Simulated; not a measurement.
# FeSb (P6_3/mmc): seeking the equilibrium cell

Where does the pressure of FeSb (P6_3/mmc) vanish?

The COD entry's cell or inner coordinates are ideal or old and differ from later refinements, so a difference from it is no clean test against experiment.

Method: DFT PBE, scalar-relativistic, plane waves, PAW.

## (1) The structure to begin with

The structure is hexagonal, space group P6_3/mmc (No. 194). The conventional cell has a = 4.060 Å, b = 4.060 Å, c = 5.130 Å, α = 90.00°, β = 90.00°, γ = 120.00°. Around Fe (site symmetry -3m) lie 2 Fe at 2.56 Å and 6 Sb at 2.67 Å. Sb (site symmetry -6m2) has 6 Fe at 2.67 Å as nearest neighbours.

As a file:

```cif
data_structure
_symmetry_space_group_name_H-M 'P6_3/mmc'
_symmetry_Int_Tables_number 194
_cell_length_a 4.0600
_cell_length_b 4.0600
_cell_length_c 5.1300
_cell_angle_alpha 90.000
_cell_angle_beta 90.000
_cell_angle_gamma 120.000
_cell_volume 73.23
loop_
_atom_site_label
_atom_site_type_symbol
_atom_site_symmetry_multiplicity
_atom_site_Wyckoff_symbol
_atom_site_fract_x
_atom_site_fract_y
_atom_site_fract_z
_atom_site_occupancy
Fe1 Fe 2 a 0.00000 0.00000 0.00000 1
Sb1 Sb 2 c 0.33333 0.66667 0.25000 1
```

The moments start at Fe 2.50 μB.

## (2) First run, at the start cell

input.yaml

```yaml
crystal:
  lattice:
    - [4.06, 0.0, 0.0]
    - [-2.03, 3.5160631394, 0.0]
    - [0.0, 0.0, 5.13]
  atoms:
    - { symbol: Fe, position: [0.0, 0.0, 0.0], spin: 2.5 }
    - { symbol: Fe, position: [0.0, 0.0, 0.5], spin: 2.5 }
    - { symbol: Sb, position: [0.3333333333, 0.6666666667, 0.25] }
    - { symbol: Sb, position: [0.6666666667, 0.3333333333, 0.75] }
basis:
  ecutwfc: 420
  ecutrho_ratio: 4
kpoints:
  mp_grid: { grid: [12, 12, 8] }
hamiltonian:
  xc: pbe
scf:
  occupations: { method: gaussian, width: 0.05 }
output:
  forces: true
  stress: true
  eigenvalues: true
  populations: true
magnetization:
  spin_polarized: true
relax:
  f_tol: 0.01
  max_steps: 60
  cell: { stress_tol: 0.04 }
```

Started as:

```
$ dft run input.yaml --threads 1 --pin off --max-ram 2560MiB --backend cpu --events-out ev --progress --plain --runs-dir out
```

Standard output:

```text
Warning: RAYON_NUM_THREADS=1 ignored (pool sized by the plan → 1); use --threads N
Engine: dft, x86_64-unknown-linux-gnu
Pseudopotentials: kind: paw
Pseudopotential: Fe, paw, valence charge 16, recommended cutoff 420 eV (normal), Fe.paw
Pseudopotential: Sb, paw, valence charge 15, recommended cutoff 420 eV (normal), Sb.paw
Functional definition: PBE
  parameter kappa = 0.804
  parameter beta = 0.06672455060314922
  exchange = pbe_x(kappa = kappa, mu = beta*pi^2/3)
  correlation = pbe_c(beta = beta)
Crystal: 4 atoms, lattice volume = 73.232 Å³
Basis set: ecut = 420 eV, 1421 PW (Γ), exchange–correlation on 60×60×72 points (8 copies of the dense FFT grid, shifted against one another)
Bands: 41, of which v1, the nominal top of the filled ones, is band 31 counted from 1 (30 counted from 0)
Symmetry: 24 space group operations
Space group: P63/mmc (ITA 194), of the structure as read, at distance tolerance 4.2e-5 Å
Magnetic group: BNS 194.263 (UNI 1493), of the structure as read, at distance tolerance 4.2e-5 Å
k-points: 95 of 1152
Non-local potential: Fe, projectors of the file, l = 0: 3, l = 1: 2, l = 2: 3, l = 3: 1
Non-local potential: Sb, projectors of the file, l = 0: 2, l = 1: 2, l = 2: 2, l = 3: 2
PAW form: soft (Blöchl's): semilocal exchange-correlation on the pseudo side does not see the compensation charge
PAW one-centre angular grid: Fe, 590 points (default); XC on 64 Gauss nodes
PAW one-centre angular grid: Sb, 590 points (default); XC on 64 Gauss nodes
Initial density: superposition of atomic densities (chi_scale 0.1, normalization cell)
Starting moments: Σ|m| = 5 μB on 2 of 4 sites
Initial wavefunctions: pseudopotential atomic-orbital guess
Functional: x = pbe(κ = 0.804, μ = 0.2195149727645171), c = pbe(β = 0.06672455060314922)
iter 1 solved again at ethr=1.83e-3 eV; its pass at ethr=3.10e-3 eV (dr2=1.13e0 eV) is discarded
SCF iter   1: F=—  HF=-21927.712168 eV  |F-HF|=—  |Δ(HF+E_count)|=         —  Δρ=2.14e-2 (↑1.59e-2 ↓2.14e-2)  dr2=1.15e0  dr2_m=4.56e-2  M=4.357 μB ∫|m|=4.939 μB  β_m=0.30  ethr=1.83e-3  ⟨swp⟩=1.1  Hψ=40277  notcnv=0
Mixer restart at iter 1: flushing history
preconditioner: auto → Kerker (q_TF=auto, 2.654 Å⁻¹)  [metal: Δε(μ)=0.002 eV  Ē_g=18.445 eV  σ=0.050 eV  W_gap=0.03  n_scr=22 (ndim 8)  ℏωp=29.4 eV  f_vac=0.000  D(μ)=6.05/eV (n_scr^D=72)]
spin=Collinear: Kerker preconditioning applied to the charge; magnetization (m = ρ↑ − ρ↓) channel mixes plain (no charge-response kernel on spin).
SCF iter   2: F=—  HF=-21928.382658 eV  |F-HF|=—  |Δ(HF+E_count)|=   6.70e-1  Δρ=1.73e-2 (↑1.32e-2 ↓1.73e-2)  dr2=1.13e0  dr2_m=2.63e-2  M=4.207 μB ∫|m|=4.859 μB  β_m=0.65  ethr=1.83e-3  ⟨swp⟩=2.0  Hψ=9614  notcnv=0
SCF iter   3: F=—  HF=-21929.507248 eV  |F-HF|=—  |Δ(HF+E_count)|=    1.12e0  Δρ=1.65e-2 (↑9.18e-3 ↓1.65e-2)  dr2=8.08e-1  dr2_m=4.11e-2  M=3.966 μB ∫|m|=4.685 μB  β_m=0.66  ethr=1.82e-3  ⟨swp⟩=2.3  Hψ=10621  notcnv=0  defer=151
SCF iter   4: F=—  HF=-21929.746680 eV  |F-HF|=—  |Δ(HF+E_count)|=   2.39e-1  Δρ=1.20e-2 (↑3.80e-3 ↓1.20e-2)  dr2=2.53e-1  dr2_m=2.41e-2  M=3.682 μB ∫|m|=4.392 μB  β_m=0.81  ethr=1.30e-3  ⟨swp⟩=2.1  Hψ=10694  notcnv=0  defer=725
SCF iter   5: F=—  HF=-21929.769528 eV  |F-HF|=—  |Δ(HF+E_count)|=         —  Δρ=2.45e-2 (↑2.45e-2 ↓6.64e-3)  dr2=2.24e-1  dr2_m=1.54e-1  M=3.039 μB ∫|m|=3.727 μB  β_m=0.81  ethr=4.08e-4  ⟨swp⟩=3.0  Hψ=12729  notcnv=0  defer=715
Mixer restart at iter 5: flushing history
SCF iter   6: F=—  HF=-21929.809197 eV  |F-HF|=—  |Δ(HF+E_count)|=   3.97e-2  Δρ=1.08e-2 (↑6.92e-3 ↓1.08e-2)  dr2=1.19e-1  dr2_m=3.77e-3  M=3.035 μB ∫|m|=3.712 μB  β_m=0.74  ethr=3.61e-4  ⟨swp⟩=3.0  Hψ=16683  notcnv=0  defer=727
SCF iter   7: F=—  HF=-21929.780996 eV  |F-HF|=—  |Δ(HF+E_count)|=   2.82e-2  Δρ=1.16e-2 (↑1.16e-2 ↓2.22e-3)  dr2=6.22e-2  dr2_m=2.86e-2  M=2.915 μB ∫|m|=3.581 μB  β_m=0.75  ethr=1.91e-4  ⟨swp⟩=3.0  Hψ=15499  notcnv=0  defer=730
SCF iter   8: F=—  HF=-21929.767571 eV  |F-HF|=—  |Δ(HF+E_count)|=   1.34e-2  Δρ=3.19e-3 (↑3.19e-3 ↓2.93e-3)  dr2=2.68e-4  dr2_m=6.19e-3  M=2.865 μB ∫|m|=3.522 μB  β_m=0.88  ethr=1.00e-4  ⟨swp⟩=2.0  Hψ=11390  notcnv=0  defer=733
SCF iter   9: F=—  HF=-21929.767108 eV  |F-HF|=—  |Δ(HF+E_count)|=   4.62e-4  Δρ=5.77e-4 (↑2.26e-4 ↓5.77e-4)  dr2=7.05e-4  dr2_m=2.66e-5  M=2.813 μB ∫|m|=3.453 μB  β_m=0.87  ethr=4.33e-7  ⟨swp⟩=2.0  Hψ=14322  notcnv=0  defer=733
SCF iter  10: F=—  HF=-21929.767197 eV  |F-HF|=—  |Δ(HF+E_count)|=   8.84e-5  Δρ=3.02e-4 (↑6.50e-5 ↓3.02e-4)  dr2=1.16e-4  dr2_m=1.57e-5  M=2.818 μB ∫|m|=3.458 μB  β_m=0.93  ethr=4.33e-7  ⟨swp⟩=1.0  Hψ=7801  notcnv=0  defer=733
SCF iter  11: F=—  HF=-21929.767193 eV  |F-HF|=—  |Δ(HF+E_count)|=   4.01e-6  Δρ=3.38e-5 (↑3.31e-5 ↓3.38e-5)  dr2=4.93e-6  dr2_m=3.51e-8  M=2.820 μB ∫|m|=3.459 μB  β_m=0.92  ethr=1.87e-7  ⟨swp⟩=1.0  Hψ=7798  notcnv=0  defer=733
SCF iter  12: F=—  HF=-21929.767192 eV  |F-HF|=—  |Δ(HF+E_count)|=   9.50e-7  Δρ=1.06e-5 (↑1.06e-5 ↓8.32e-6)  dr2=3.42e-7  dr2_m=8.41e-9  M=2.820 μB ∫|m|=3.459 μB  β_m=0.96  ethr=7.95e-9  ⟨swp⟩=2.6  Hψ=12268  notcnv=0  defer=733
SCF iter  13: F=-21929.767192 eV  HF=-21929.767192 eV  |F-HF|=2.08e-8  |Δ(HF+E_count)|=   9.50e-8  Δρ=5.06e-6 (↑5.06e-6 ↓4.30e-6)  dr2=6.85e-8  dr2_m=2.60e-10  M=2.820 μB ∫|m|=3.459 μB  ethr=1.61e-10  ⟨swp⟩=8.4  Hψ=34983  notcnv=0
SCF 1 converged in 13 iterations: F = -21929.767192 eV  dr2 = 6.85e-8
relax step   1: F+E_penalty+E_count = -21929.76719190 eV  Δ(F+E_penalty+E_count) = +0.000e0 eV  max|allowed force component| = 6.650e-18 eV/Å  Δτ_max = 0.0000 Å  P = -4.360 GPa  Ω = 73.232 Å³  (13 SCF iters, dr2 threshold 1.00e-7 eV, accepted)
[... from here on, the SCF cycles and remarks between the steps are left out ...]
relax step   2: F+E_penalty+E_count = -21929.81374470 eV  Δ(F+E_penalty+E_count) = -4.655e-2 eV  max|allowed force component| = 3.412e-17 eV/Å  Δτ_max = 0.0000 Å  P = +1.120 GPa  Ω = 69.386 Å³  energy of the carried Pulay correction = +1.542e-3 eV  (10 SCF iters, dr2 threshold 4.00e-7 eV, accepted)
relax step   3: F+E_penalty+E_count = -21929.81659203 eV  Δ(F+E_penalty+E_count) = -2.847e-3 eV  max|allowed force component| = 3.469e-17 eV/Å  Δτ_max = 0.0000 Å  P = +0.055 GPa  Ω = 70.152 Å³  energy of the carried Pulay correction = +1.234e-3 eV  (11 SCF iters, dr2 threshold 4.00e-7 eV, accepted)
relax step   4: F+E_penalty+E_count = -21929.81669285 eV  Δ(F+E_penalty+E_count) = -1.008e-4 eV  max|allowed force component| = 3.874e-17 eV/Å  Δτ_max = 0.0000 Å  P = +0.033 GPa  Ω = 70.201 Å³  energy of the carried Pulay correction = +1.217e-3 eV  (9 SCF iters, dr2 threshold 5.74e-8 eV, accepted)
relax step   5: F+E_penalty+E_count = -21929.81538910 eV  Δ(F+E_penalty+E_count) = +1.304e-3 eV  max|allowed force component| = 3.874e-17 eV/Å  Δτ_max = 0.0000 Å  P = +0.045 GPa  Ω = 70.201 Å³  stress off target by 5.03e-2 GPa  SCF on the basis re-selected at this cell (its energy is not comparable with the rows above)  (11 SCF iters)
relax step   6: F+E_penalty+E_count = -21929.81538028 eV  Δ(F+E_penalty+E_count) = +8.825e-6 eV  max|allowed force component| = 2.891e-17 eV/Å  Δτ_max = 0.0000 Å  P = +0.003 GPa  Ω = 70.232 Å³  energy of the carried Pulay correction = -1.346e-5 eV  (8 SCF iters, dr2 threshold 6.32e-9 eV, accepted)
relax step   7: F+E_penalty+E_count = -21929.81539400 eV  Δ(F+E_penalty+E_count) = -1.373e-5 eV  max|allowed force component| = 2.776e-17 eV/Å  Δτ_max = 0.0000 Å  P = +0.003 GPa  Ω = 70.232 Å³  stress off target by 4.27e-3 GPa  SCF on the basis re-selected at this cell (its energy is not comparable with the rows above)  (6 SCF iters)
basis re-selected at this cell: Δ(F+E_penalty+E_count) = -1.373e-5 eV, ΔP = -0.000 GPa vs the last step (what re-selecting the basis moved, of the pressure what is left beyond the Pulay correction that the steps carried, after the strain that the cell walked since its last selection, with what the two solves' SCF thresholds leave and, on support functions, any second-order correction that the steps lacked; it is no measure of the basis error at this ecutwfc). This SCF's stress stands 4.27e-3 GPa from its target on what of the cell is left free (relax.cell.stress_tol is 4.00e-2 GPa) and its largest allowed force component is 2.78e-17 eV/Å (relax.f_tol is 1.00e-2 eV/Å): within both
SCF converged after 6 iterations
Magnetization: 2.6123 μB (32.3061 up, 29.6939 down)
Absolute magnetization: 3.1752 μB (∫|ρ↑−ρ↓|, with the PAW one-centre terms)
Spin contamination: 0.0943 ħ² per cell (⟨S²⟩ above its minimum at these occupations)
Per-site moments (μB) at R_I (Å): [(1.4142564340806045, 1.0319973469958703), (1.414256434080604, 1.0319973469958703), (-0.059931596526012404, 1.088822607431834), (-0.05993159652601231, 1.088822607431834)]
Free energy (F): -21929.815394 eV
Harris-Foulkes:  -21929.815394 eV  (|F-HF|=7.28e-12)
Internal energy: -21929.808615 eV  (E = F + TS)
E sigma→0 (E₀):  -21929.812004 eV
Entropy (-TS):   -0.006779 eV (-1.695 meV/atom)
Fermi energy:    14.990554 eV
--- Per-component energies (eV) ---
  E_band       = -717.370690
  E_kinetic    = 1124.788561
  E_local      = -7828.079851  (includes V_loc(G=0)·N_el)
  E_nonlocal   = 1166.997673
  E_hartree    = 3458.339094
  E_xc         = -514.358659
  E_vxc        = -498.761195  (∫ρ·V_xc dr)
  E_paw        = -11890.250960  (= ΣΔE_a)
  E_vpaw       = -1598.995962  (= ΣTr[D̂ρ^β])
  E_aug_tail   = 0.001601  (compensation charges beyond the density's cutoff)
  E_ewald      = -7447.246072
  E_smearing   = -0.006779  (= −TS)
  E_closure    = -0.000000  (closes the sum)
  Σ components = -21929.815394   (vs F -21929.815394, Δ=0.00e0)
--- Forces (eV/Å), atoms counted from 1 ---
  atom   1  Fe     0.00000000     0.00000000    -0.00000000
  atom   2  Fe    -0.00000000     0.00000000    -0.00000000
  atom   3  Sb    -0.00000000    -0.00000000    -0.00000000
  atom   4  Sb     0.00000000     0.00000000     0.00000000
  max |Σ_I F_I| component: 4.63e-18 eV/Å
--- Stress (GPa, compression-positive) ---
        0.002341       0.000000       0.000000
       -0.000000       0.002341      -0.000000
        0.000000      -0.000000       0.004270
  P = ⅓ Tr σ = 0.0030 GPa (0.030 kbar)
--- Band table (eV; the first three rows and the last of 190) ---
  k-point 0 ↑: bands = ["-72.3753", "-72.3470", "-38.7946", "-38.5536", "-38.3487", "-38.3487", "-38.3227", "-38.3227", "-13.9973", "-13.9973", "-13.9801", "-13.9592", "-13.9338", "-13.9338", "-13.9097", "-13.9097", "-13.9074", "-13.9074", "2.4582", "7.1718", "9.3301", "11.1108", "11.1108", "11.9859", "12.4999", "12.4999", "13.5172", "13.5172", "14.1493", "14.1493", "15.6736", "15.6736", "16.0917", "18.0188", "18.0344", "18.0344", "19.1410", "20.8219", "21.6149", "21.6149", "23.5338"]
[... 3 lines left out ...]
--- Relaxed structure (5 steps of the walk, 5 accepted, 2 SCFs on fresh bases) ---
  F+E_penalty+E_count = -21929.81539400 eV   max|allowed force component| = 2.776e-17 eV/Å   (the final SCF, on the basis selected at the relaxed cell)
  cell:  # Å, volume = 70.2322 Å³
    - [4.025877811703201, 4.481608523714936e-33, 6.229864151124151e-34]
    - [-2.0129389058516005, 3.486512457467077, 2.280288541437416e-34]
    - [7.871724900272664e-34, 7.871724900272664e-34, 5.003623500586038]
  atoms:
    - { symbol: Fe, position: [-2.4428015994975485e-35, -1.0741070625327857e-34, 1.0295115178936058e-84] }
    - { symbol: Fe, position: [1.2741276913118674e-35, -1.7259887724630438e-35, 0.5] }
    - { symbol: Sb, position: [0.33333333333333326, 0.6666666666666666, 0.25] }
    - { symbol: Sb, position: [0.6666666666666667, 0.33333333333333326, 0.7500000000000001] }
--- Löwdin populations: 4 sites ---
  site symbol       q [e]    m [muB]
     0     Fe     15.7750     1.4499
     1     Fe     15.7750     1.4499
     2     Sb     15.0021    -0.1233
     3     Sb     15.0021    -0.1233
  spilling = 0.007191 (of n_electrons = 62.000000)
```

Wall time 9.1 min (1 thread of Intel Xeon Platinum 8259CL at 2.50GHz (Skylake/Cascade Lake), shared host); peak memory 0.73 GiB.

Step by step:

| step | energy from step 1 (meV/atom) | largest force component (eV/Å) | pressure (GPa) | volume (Å³/atom) |
| --- | --- | --- | --- | --- |
| 1 | 0.0 | 0.000 | -4.36 | 18.308 |
| 2 | -11.6 | 0.000 | 1.12 | 17.347 |
| 3 | -12.4 | 0.000 | 0.05 | 17.538 |
| 4 | -12.4 | 0.000 | 0.03 | 17.550 |
| 5 | -12.0 | 0.000 | 0.04 | 17.550 |
| 6 | -12.0 | 0.000 | 0.00 | 17.558 |
| 7 | -12.1 | 0.000 | 0.00 | 17.558 |

Step 1 is the start. Step 5 repeats a cell on a basis chosen anew, so the energy can jump there without a move. Step 7 repeats the geometry before it on a plane-wave basis chosen anew for the final cell, which leaves the energy as it was. The run keeps the 24 symmetry operations that it found, so it can't reach a distortion that breaks them.

This gives: volume 17.558 Å³/atom, pressure 0.00 GPa, metallic, moments in the atoms' spheres Fe 1.41; Sb -0.06 μB.

## (3) Outcome

| quantity | value |
| --- | --- |
| volume | 17.558 Å³/atom |
| pressure | 0.00 GPa |
| conventional cell | a = 4.026 Å, b = 4.026 Å, c = 5.004 Å, α = 90.00°, β = 90.00°, γ = 120.00° |
| gap on the mesh | none (metal) |
| moments in the spheres | Fe 1.41; Sb -0.06 μB |

**Reading.** The volume went from 18.31 to 17.56 Å³/atom (-4.1 %), where 0.00 GPa is left. Only the order of the starting moments is followed; others weren't tried in this session. Spin–orbit coupling is left out, though the cell holds Sb; it can open a gap where p bands cross.
